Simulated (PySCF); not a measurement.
# wB97X/cc-pVDZ run of AsF3 (arsenic trifluoride)

What is the vertical singlet–triplet gap of AsF3 (arsenic trifluoride) at wB97X/cc-pVDZ? Input form: a Python script.

Program for the calculation: PySCF 2.14.0.

3 further runs of the same task are left out: 3 set aside as unsound or not needed.

**The experiment to reproduce.**

From NIST CCCBDB, for the gas: dipole moment 2.59 D.

How close the calculation comes is told below.

### Step 1. Starting point

AsF3: 4 atoms, total charge 0, spin state singlet. SMILES: `F[As](F)F`. Geometry: relaxed at PBE0-D4/def2-TZVP.

Bond lengths: F1–As2 1.715 Å, As2–F3 1.715 Å, As2–F4 1.715 Å. Angles: F1–As2–F3 95.9°, F1–As2–F4 95.9°, F3–As2–F4 95.9°.

### Step 2. A single-point energy at wB97X/cc-pVDZ

Input file job.py:

```python
from pyscf import gto, dft

mol = gto.M(
    atom=[
    ('F', (-0.445870, 0.395590, 1.362650)),
    ('As', (-0.461950, -0.457240, -0.125630)),
    ('F', (1.203970, -0.865930, -0.112740)),
    ('F', (-0.296160, 0.927580, -1.124280)),
],
    charge=0,
    basis='cc-pvdz',
    spin=0,
    max_memory=1860,
    verbose=3,
)

mf = dft.RKS(mol, xc='wb97x')
mf.grids.level = 5
mf.conv_tol = 1e-10
mf.kernel()
if not mf.converged:
    mf = mf.newton().run(mf.mo_coeff, mf.mo_occ)

e_final = mf.e_tot
print('Final energy', e_final)
```

On the command line:

```bash
OMP_NUM_THREADS=1 python job.py
```

Standard output:

```text
converged SCF energy = -2535.42206672291
Final energy -2535.4220667229124
```

It took 17 s on 1 thread of Intel Xeon Platinum 8488C (Sapphire Rapids), shared host; peak memory 0.36 GiB.

### Step 3. The triplet at the same level

Input file input.xyz:

```xyz
4

F     -0.445870     0.395590     1.362650
As    -0.461950    -0.457240    -0.125630
F      1.203970    -0.865930    -0.112740
F     -0.296160     0.927580    -1.124280
```

Input file calc.py:

```python
from pyscf import gto, dft

system = gto.M(
    atom='input.xyz',
    basis='cc-pvdz',
    verbose=4,
    spin=2,
    max_memory=1860,
)

calc0 = dft.UKS(system)
calc0.xc = 'wb97x'
calc0.grids.level = 5
calc0.conv_tol = 1e-10
calc0.kernel()
if not calc0.converged:
    calc0 = calc0.newton().run(calc0.mo_coeff, calc0.mo_occ)

energy = calc0.e_tot
print('Final energy', energy)
```

On the command line:

```bash
OMP_NUM_THREADS=1 python calc.py
```

Standard output:

```text
PySCF version 2.14.0

[INPUT] num. atoms = 4
[INPUT] num. electrons = 60
[INPUT] charge = 0
[INPUT] spin (= nelec alpha-beta = 2S) = 2
[INPUT] symmetry False subgroup None
[INPUT] Mole.unit = angstrom
[INPUT] Symbol           X                Y                Z      unit          X                Y                Z       unit  Magmom
[INPUT]  1 F     -0.445870000000   0.395590000000   1.362650000000 AA   -0.842572187160   0.747556757617   2.575035303639 Bohr   0.0
[INPUT]  2 As    -0.461950000000  -0.457240000000  -0.125630000000 AA   -0.872958983243  -0.864058373196  -0.237406293029 Bohr   0.0
[INPUT]  3 F      1.203970000000  -0.865930000000  -0.112740000000 AA    2.275173562193  -1.636370543045  -0.213047723283 Bohr   0.0
[INPUT]  4 F     -0.296160000000   0.927580000000  -1.124280000000 AA   -0.559661289051   1.752872158624  -2.124581287326 Bohr   0.0

nuclear repulsion = 325.340009860451
number of shells = 21
number of NR pGTOs = 155
number of NR cGTOs = 69
basis = cc-pvdz
ecp = {}

******** <class 'pyscf.dft.uks.UKS'> ********
method = UKS
initial guess = minao
damping factor = 0
level_shift factor = 0
DIIS = <class 'pyscf.scf.diis.CDIIS'>
diis_start_cycle = 1
diis_space = 8
diis_damp = 0
SCF conv_tol = 1e-10
SCF conv_tol_grad = None
SCF max_cycles = 50
direct_scf = True
direct_scf_tol = 1e-13
number electrons alpha = 31  beta = 29
XC library pyscf.dft.libxc version 7.0.0
    S. Lehtola, C. Steigemann, M. J.T. Oliveira, and M. A.L. Marques.,  SoftwareX 7, 1–5 (2018)
XC functionals = wb97x
radial grids:
    Treutler-Ahlrichs [JCP 102, 346 (1995); DOI:10.1063/1.469408] (M4) radial grids

becke partition: Becke, JCP 88, 2547 (1988); DOI:10.1063/1.454033
pruning grids: <function nwchem_prune>
grids dens level: 5
symmetrized grids: False
atomic radii adjust function: <function treutler_atomic_radii_adjust>
small_rho_cutoff = 0
Set gradient conv threshold to 1e-05
tot grids = 176376
init E= -2534.85239718135

[... the frontier-level lines of each cycle are left out ...]
[... 3 lines left out ...]
[... 102 lines left out ...]
converged SCF energy = -2535.18562972351  <S^2> = 2.0054043  2S+1 = 3.0036007
Final energy -2535.185629723509
```

Run time: 49 s. Hardware: 1 thread of Intel Xeon Platinum 8488C (Sapphire Rapids), shared host; peak memory 0.38 GiB.

### Step 4. Summary of results

At wB97X/cc-pVDZ:

| quantity | value |
| --- | --- |
| singlet: total energy | -2535.42207 Eh |
| singlet: dipole moment | 2.56 D |
| singlet: HOMO energy | -11.92 eV |
| singlet: LUMO energy | 1.70 eV |
| singlet: HOMO–LUMO gap | 13.62 eV |
| triplet: total energy | -2535.18563 Eh |
| triplet: dipole moment | 2.20 D |
| triplet: HOMO energy (highest over α and β) | -5.72 eV |
| triplet: LUMO energy (lowest over α and β) | -5.11 eV |
| triplet: ⟨S²⟩ | 2.005 |
| vertical energy of the triplet above the singlet | 6.434 eV |

At this shape the triplet lies 6.43 eV (148 kcal/mol) above the singlet. Mulliken charges (singlet) run from -0.35 on F1 to +1.05 on As2. At wB97X/cc-pVDZ: Experiment gives 2.59 D for the dipole moment (NIST CCCBDB), so the computed value is 0.03 D (1.3 %) too low. Mulliken charges (triplet) run from -0.28 on F3 to +0.83 on As2.
